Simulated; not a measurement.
# C2H6F2GeO2: one molecule under many settings

How do the results and run time of C2H6F2GeO2 respond when the settings are drawn wide?

Program: an electronic-structure code, Gaussian basis. Level of theory: the settings change from run to run. These are calculated values, not measurements.

### Step 1. The geometry

The geometry comes from an earlier relaxation with PBE0-D4 in a triple-zeta def2 set; it is a stationary point, not always the lowest conformer.

SMILES `C[O][Ge]([F])([F])[O]C`, 13 atoms, charge 0, spin multiplicity 1.

Atoms are counted from 1 here; the program's logs count them from 0.

Bond lengths: C1–O2 1.421 Å, C1–H8 1.094 Å, C1–H9 1.090 Å, C1–H10 1.095 Å, O2–Ge3 1.738 Å, Ge3–F4 1.709 Å, Ge3–F5 1.709 Å, Ge3–O6 1.738 Å, O6–C7 1.421 Å, C7–H11 1.090 Å, C7–H12 1.095 Å, C7–H13 1.094 Å. Angles: O2–C1–H8 111.4°, O2–C1–H9 107.0°, O2–C1–H10 111.9°, H8–C1–H9 108.8°, H8–C1–H10 109.0°, H9–C1–H10 108.7°, C1–O2–Ge3 119.8°, O2–Ge3–F4 111.0°, O2–Ge3–F5 105.6°, O2–Ge3–O6 115.3°, F4–Ge3–F5 108.2°, F4–Ge3–O6 105.6°, F5–Ge3–O6 111.0°, Ge3–O6–C7 119.8°, O6–C7–H11 107.0°, O6–C7–H12 111.9°, O6–C7–H13 111.4°, H11–C7–H12 108.7° and more.

### Step 2. CAM-B3LYP/aug-pcseg-2

Options: multiplicity 3, density fitting with def2-universal-jkfit, D3(BJ) with three-body dispersion.

Contents of in.yaml:

```yaml
crystal:
  periodic: [false, false, false]
  atoms:
    - {symbol: C, position_ang: [-1.897518, -0.464245, 0.924324]}
    - {symbol: O, position_ang: [-1.210052, -0.828654, -0.264674]}
    - {symbol: Ge, position_ang: [0.512861, -1.052822, -0.232875]}
    - {symbol: F, position_ang: [0.957302, -2.230661, 0.922692]}
    - {symbol: F, position_ang: [0.928402, -1.643256, -1.781698]}
    - {symbol: O, position_ang: [1.437880, 0.363738, 0.163784]}
    - {symbol: C, position_ang: [1.394728, 1.498317, -0.690560]}
    - {symbol: H, position_ang: [-1.846363, -1.258370, 1.674678]}
    - {symbol: H, position_ang: [-2.941400, -0.303849, 0.653099]}
    - {symbol: H, position_ang: [-1.501894, 0.460404, 1.357071]}
    - {symbol: H, position_ang: [1.978209, 2.283296, -0.208549]}
    - {symbol: H, position_ang: [0.371886, 1.861010, -0.835472]}
    - {symbol: H, position_ang: [1.836358, 1.280190, -1.667119]}
basis:
  gaussian: {orbitals: aug-pcseg-2, fitting: {mean_field: def2-universal-jkfit}}
magnetization: {spin_polarized: true, initial_magnetization: 2}
hamiltonian: {xc: {name: CAM-B3LYP}, dispersion: d3bjatm}
output: {forces: true}
```

The run is started by

```
> dft run in.yaml --threads 2 --pin off --events-out ev --progress --plain --max-ram 32768MiB --backend cuda --devices 0, --max-vram 18GiB
```

Log (excerpt; [...] marks lines left out):

```text
Functional definition: CAM-B3LYP
  name "CAM-B3LYP"
  cite "Yanai, Tew & Handy, Chem. Phys. Lett. 393, 51 (2004) doi:10.1016/j.cplett.2004.06.011"
  cite "Iikura, Tsuneda, Yanai & Hirao, J. Chem. Phys. 115, 3540 (2001) doi:10.1063/1.1383587"
  cite "Becke, Phys. Rev. A 38, 3098 (1988) doi:10.1103/PhysRevA.38.3098"
  cite "Lee, Yang & Parr, Phys. Rev. B 37, 785 (1988) doi:10.1103/PhysRevB.37.785"
  cite "Vosko, Wilk & Nusair, Can. J. Phys. 58, 1200 (1980) doi:10.1139/p80-159"
[...]
  # Exact exchange under (alpha + beta erf(omega r))/r, Becke's under what is left of 1/r.
[...]
832 factors; integrals over basis functions are off by at most 1.0e0 eV
832 factors; integrals over basis functions are off by at most 3.1e-3 eV
[...]
mean field -68220.36452704 eV, -2507.0521549449 hartree, gradient 4.8e-8 eV, S^2 2.012261; 6 other end points of the search recorded, 0 dependent functions left out
[...]
reference -68220.36470558 eV, -2507.0521615062 hartree; 43, 41 occupied and 430, 432 virtual orbitals, 832 factors
Total energy: -68220.56682777 eV, -2507.0595893596 hartree
Atom 0 at    -1.897518    -0.464245     0.924324 Å, force    -1.090995    -0.461212    -0.088137 eV/Å
Atom 1 at    -1.210052    -0.828654    -0.264674 Å, force    -4.205752     0.962671     0.503876 eV/Å
Atom 2 at     0.512861    -1.052822    -0.232875 Å, force     1.359776    -2.783772    -0.618878 eV/Å
Atom 3 at     0.957302    -2.230661     0.922692 Å, force     0.471117    -1.259214     1.105095 eV/Å
Atom 4 at     0.928402    -1.643256    -1.781698 Å, force     0.468831    -0.672885    -1.534800 eV/Å
Atom 5 at     1.437880     0.363738     0.163784 Å, force     1.841934     3.883736     0.574963 eV/Å
Atom 6 at     1.394728     1.498317    -0.690560 Å, force     1.050765     0.540403     0.105092 eV/Å
Atom 7 at    -1.846363    -1.258370     1.674678 Å, force     0.275958     0.105101    -0.043192 eV/Å
Atom 8 at    -2.941400    -0.303849     0.653099 Å, force     0.149230     0.120640     0.004846 eV/Å
Atom 9 at    -1.501894     0.460404     1.357071 Å, force     0.141246    -0.050536    -0.115886 eV/Å
Atom 10 at     1.978209     2.283296    -0.208549 Å, force    -0.185647    -0.044660     0.011886 eV/Å
Atom 11 at     0.371886     1.861010    -0.835472 Å, force    -0.030618    -0.174535     0.065038 eV/Å
Atom 12 at     1.836358     1.280190    -1.667119 Å, force    -0.245843    -0.165738     0.030096 eV/Å
Dipole moment:    -0.493775     1.012410     0.225794 e Å
```

It took 24 s on 1 × H100 (card shared with other runs) with 2 threads of AMD EPYC 7R13, shared host; peak host memory 1.2 GiB.

Largest force 4.344 eV/Å, dipole 5.52 D, ⟨S²⟩ 2.012.

### Step 3. wB97/aug-cc-pVTZ

in.yaml: that of step 2 with these lines changed.

```diff
@@ -17,5 +17,3 @@
 basis:
-  gaussian: {orbitals: aug-pcseg-2, fitting: {mean_field: def2-universal-jkfit}}
-magnetization: {spin_polarized: true, initial_magnetization: 2}
-hamiltonian: {xc: {name: CAM-B3LYP}, dispersion: d3bjatm}
-output: {forces: true}
+  gaussian: {orbitals: aug-cc-pVTZ}
+hamiltonian: {xc: {name: wB97}}
```

Launched as before.

Log (excerpt; [...] marks lines left out):

```text
Functional definition: wB97
  name "wB97"
  cite "Chai & Head-Gordon, J. Chem. Phys. 128, 084106 (2008) doi:10.1063/1.2834918"
  cite "Becke, J. Chem. Phys. 107, 8554 (1997) doi:10.1063/1.475007"
[...]
  # The coefficients of nought are those of the uniform gas.
[...]
      + integral(e_c_pw_opposite_spin*poly(b97_u_opposite, 1, cos1, cos2, cos3, cos4))
2063 factors; their error is unknown
899 factors; integrals over basis functions are off by at most 4.1e-5 eV
[...]
mean field -68229.06224699 eV, -2507.3717902575 hartree, gradient 2.9e-5 eV, S^2 0.000000; 0 other end points of the search recorded, 0 dependent functions left out
reference -68229.06222939 eV, -2507.3717896105 hartree; 42, 42 occupied and 431, 431 virtual orbitals, 2063 factors
Total energy: -68229.06222939 eV, -2507.3717896105 hartree
```

It took 4.8 s on 1 × H100 (card shared with other runs) with 2 threads of AMD EPYC 7R13, shared host; peak host memory 1.1 GiB.

### Step 4. B3LYP/cc-pVTZ

This run has density fitting with cc-pVTZ-jkfit, finite nuclei, D3(BJ) dispersion.

in.yaml: that of step 3 with these lines changed.

```diff
@@ -17,3 +17,4 @@
 basis:
-  gaussian: {orbitals: aug-cc-pVTZ}
-hamiltonian: {xc: {name: wB97}}
+  gaussian: {orbitals: cc-pVTZ, fitting: {mean_field: cc-pVTZ-jkfit}, nuclear_model: gaussian}
+hamiltonian: {xc: {name: B3LYP}, dispersion: d3bj}
+output: {forces: true}
```

The command is unchanged.

Log (excerpt; [...] marks lines left out):

```text
Functional definition: B3LYP
  name "B3LYP"
  cite "Stephens, Devlin, Chabalowski & Frisch, J. Phys. Chem. 98, 11623 (1994) doi:10.1021/j100096a001"
  cite "Becke, Phys. Rev. A 38, 3098 (1988) doi:10.1103/PhysRevA.38.3098"
  cite "Lee, Yang & Parr, Phys. Rev. B 37, 785 (1988) doi:10.1103/PhysRevB.37.785"
  cite "Vosko, Wilk & Nusair, Can. J. Phys. 58, 1200 (1980) doi:10.1139/p80-159"
[...]
861 factors; integrals over basis functions are off by at most 8.4e-1 eV
[...]
mean field -68227.48815531 eV, -2507.3139434553 hartree, gradient 2.1e-5 eV, S^2 0.000000; 0 other end points of the search recorded, 0 dependent functions left out
[...]
reference -68227.48844642 eV, -2507.3139541532 hartree; 42, 42 occupied and 265, 265 virtual orbitals, 861 factors
Total energy: -68227.92053959 eV, -2507.3298332843 hartree
[...]
Atom 3 at     0.957302    -2.230661     0.922692 Å, force     0.070941    -0.205941     0.198908 eV/Å
Atom 4 at     0.928402    -1.643256    -1.781698 Å, force     0.077406    -0.099309    -0.266999 eV/Å
Atom 5 at     1.437880     0.363738     0.163784 Å, force     0.107331    -0.078016     0.225684 eV/Å
Atom 6 at     1.394728     1.498317    -0.690560 Å, force     0.018810     0.349516    -0.213786 eV/Å
Atom 7 at    -1.846363    -1.258370     1.674678 Å, force     0.002519     0.051296    -0.042254 eV/Å
Atom 8 at    -2.941400    -0.303849     0.653099 Å, force     0.060948    -0.007220     0.025329 eV/Å
Atom 9 at    -1.501894     0.460404     1.357071 Å, force    -0.018837    -0.057782    -0.025467 eV/Å
Atom 10 at     1.978209     2.283296    -0.208549 Å, force    -0.036967    -0.041439    -0.036021 eV/Å
Atom 11 at     0.371886     1.861010    -0.835472 Å, force     0.059744    -0.026464     0.006256 eV/Å
Atom 12 at     1.836358     1.280190    -1.667119 Å, force    -0.033142     0.011059     0.056516 eV/Å
Dipole moment:    -0.276853     0.568399     0.126734 e Å
```

Run time: 3.1 s. Hardware: 1 × H100 (card shared with other runs) with 2 threads of AMD EPYC 7R13, shared host; peak host memory 0.83 GiB.

Largest force 0.410 eV/Å, dipole 3.10 D.

### Step 5. PBE0-DH/def2-TZVPD

in.yaml: that of step 4 with these lines changed.

```diff
@@ -17,4 +17,3 @@
 basis:
-  gaussian: {orbitals: cc-pVTZ, fitting: {mean_field: cc-pVTZ-jkfit}, nuclear_model: gaussian}
-hamiltonian: {xc: {name: B3LYP}, dispersion: d3bj}
-output: {forces: true}
+  gaussian: {orbitals: def2-TZVPD}
+hamiltonian: {xc: {name: PBE0-DH}}
```

The command is unchanged.

Log (excerpt; [...] marks lines left out):

```text
Functional definition: PBE0-DH
  name "PBE0-DH"
  cite "Brémond & Adamo, J. Chem. Phys. 135, 024106 (2011) doi:10.1063/1.3604569"
  cite "Perdew, Burke & Ernzerhof, Phys. Rev. Lett. 77, 3865 (1996) doi:10.1103/PhysRevLett.77.3865"
[...]
2278 factors; integrals over basis functions are off by at most 9.3e-4 eV
[...]
mean field -68197.54858146 eV, -2506.2136844101 hartree, gradient 4.2e-6 eV, S^2 0.000000; 0 other end points of the search recorded, 0 dependent functions left out
15 core orbitals not correlated: weight in the atoms' cores, before any rotation towards them, 1.000 or more for the frozen orbitals, at most 0.000 for the correlated occupied ones
reference -68197.54861435 eV, -2506.2136856187 hartree; 27, 27 occupied and 300, 300 virtual orbitals, 2278 factors
second order -51.47835806 eV of doubles, -0.00000000 eV of singles
Total energy: -68203.98340911 eV, -2506.4501599644 hartree
```

Run time: 5.5 s. Hardware: 1 × H100 (card shared with other runs) with 2 threads of AMD EPYC 7R13, shared host; peak host memory 1.7 GiB.

### Step 6. B2GP-PLYP/cc-pVTZ

This run has atoms shaken by 0.08 Å.

Contents of in.yaml:

```yaml
crystal:
  periodic: [false, false, false]
  atoms:
    - {symbol: C, position_ang: [-1.874662, -0.472259, 1.103751]}
    - {symbol: O, position_ang: [-1.225960, -0.801491, -0.239323]}
    - {symbol: Ge, position_ang: [0.500601, -1.021824, -0.291886]}
    - {symbol: F, position_ang: [0.967257, -2.140067, 0.838176]}
    - {symbol: F, position_ang: [0.897344, -1.680979, -1.750735]}
    - {symbol: O, position_ang: [1.352264, 0.348776, 0.133427]}
    - {symbol: C, position_ang: [1.471338, 1.581782, -0.724989]}
    - {symbol: H, position_ang: [-1.823937, -1.392866, 1.827378]}
    - {symbol: H, position_ang: [-3.026145, -0.319947, 0.707079]}
    - {symbol: H, position_ang: [-1.393990, 0.573228, 1.347145]}
    - {symbol: H, position_ang: [1.834862, 2.151133, -0.127247]}
    - {symbol: H, position_ang: [0.284368, 2.012826, -0.917235]}
    - {symbol: H, position_ang: [1.904388, 1.388477, -1.730711]}
basis:
  gaussian: {orbitals: cc-pVTZ}
hamiltonian: {xc: {name: B2GP-PLYP}}
output: {forces: true}
```

The command is unchanged.

Log (excerpt; [...] marks lines left out):

```text
Functional definition: B2GP-PLYP
  name "B2GP-PLYP"
  cite "Karton, Tarnopolsky, Lamère, Schatz & Martin, J. Phys. Chem. A 112, 12868 (2008) doi:10.1021/jp801805p"
  cite "Becke, Phys. Rev. A 38, 3098 (1988) doi:10.1103/PhysRevA.38.3098"
  cite "Lee, Yang & Parr, Phys. Rev. B 37, 785 (1988) doi:10.1103/PhysRevB.37.785"
[...]
1830 factors; integrals over basis functions are off by at most 9.7e-4 eV
[...]
mean field -68183.43418816 eV, -2505.6949900234 hartree, gradient 8.4e-6 eV, S^2 0.000000; 0 other end points of the search recorded, 0 dependent functions left out
15 core orbitals not correlated: weight in the atoms' cores, before any rotation towards them, 1.000 or more for the frozen orbitals, at most 0.000 for the correlated occupied ones
reference -68183.43432676 eV, -2505.6949951168 hartree; 27, 27 occupied and 265, 265 virtual orbitals, 1830 factors
[...]
Atom 3 at     0.967257    -2.140067     0.838176 Å, force     0.540609    -1.469806     1.451754 eV/Å
Atom 4 at     0.897344    -1.680979    -1.750735 Å, force     0.485523    -0.676116    -2.106403 eV/Å
Atom 5 at     1.352264     0.348776     0.133427 Å, force     1.682609     3.236568    -0.950845 eV/Å
Atom 6 at     1.471338     1.581782    -0.724989 Å, force    -8.823877    -7.341845    -6.448309 eV/Å
Atom 7 at    -1.823937    -1.392866     1.827378 Å, force     0.211713     2.285055    -1.235716 eV/Å
Atom 8 at    -3.026145    -0.319947     0.707079 Å, force     3.004394    -0.288205     1.611003 eV/Å
Atom 9 at    -1.393990     0.573228     1.347145 Å, force    -1.229736    -2.443849     0.486765 eV/Å
Atom 10 at     1.834862     2.151133    -0.127247 Å, force     5.088846     7.181995     6.301098 eV/Å
Atom 11 at     0.284368     2.012826    -0.917235 Å, force     3.375008    -1.238739     0.352914 eV/Å
Atom 12 at     1.904388     1.388477    -1.730711 Å, force     0.044423     0.208417     1.185677 eV/Å
Dipole moment:    -0.175608     0.648989     0.086526 e Å
```

Wall time 9 s (1 × H100 (card shared with other runs) with 2 threads of AMD EPYC 7R13, shared host); peak host memory 1.6 GiB.

Largest force 13.166 eV/Å, dipole 3.26 D.

(Part 1 of 2 ends here.)
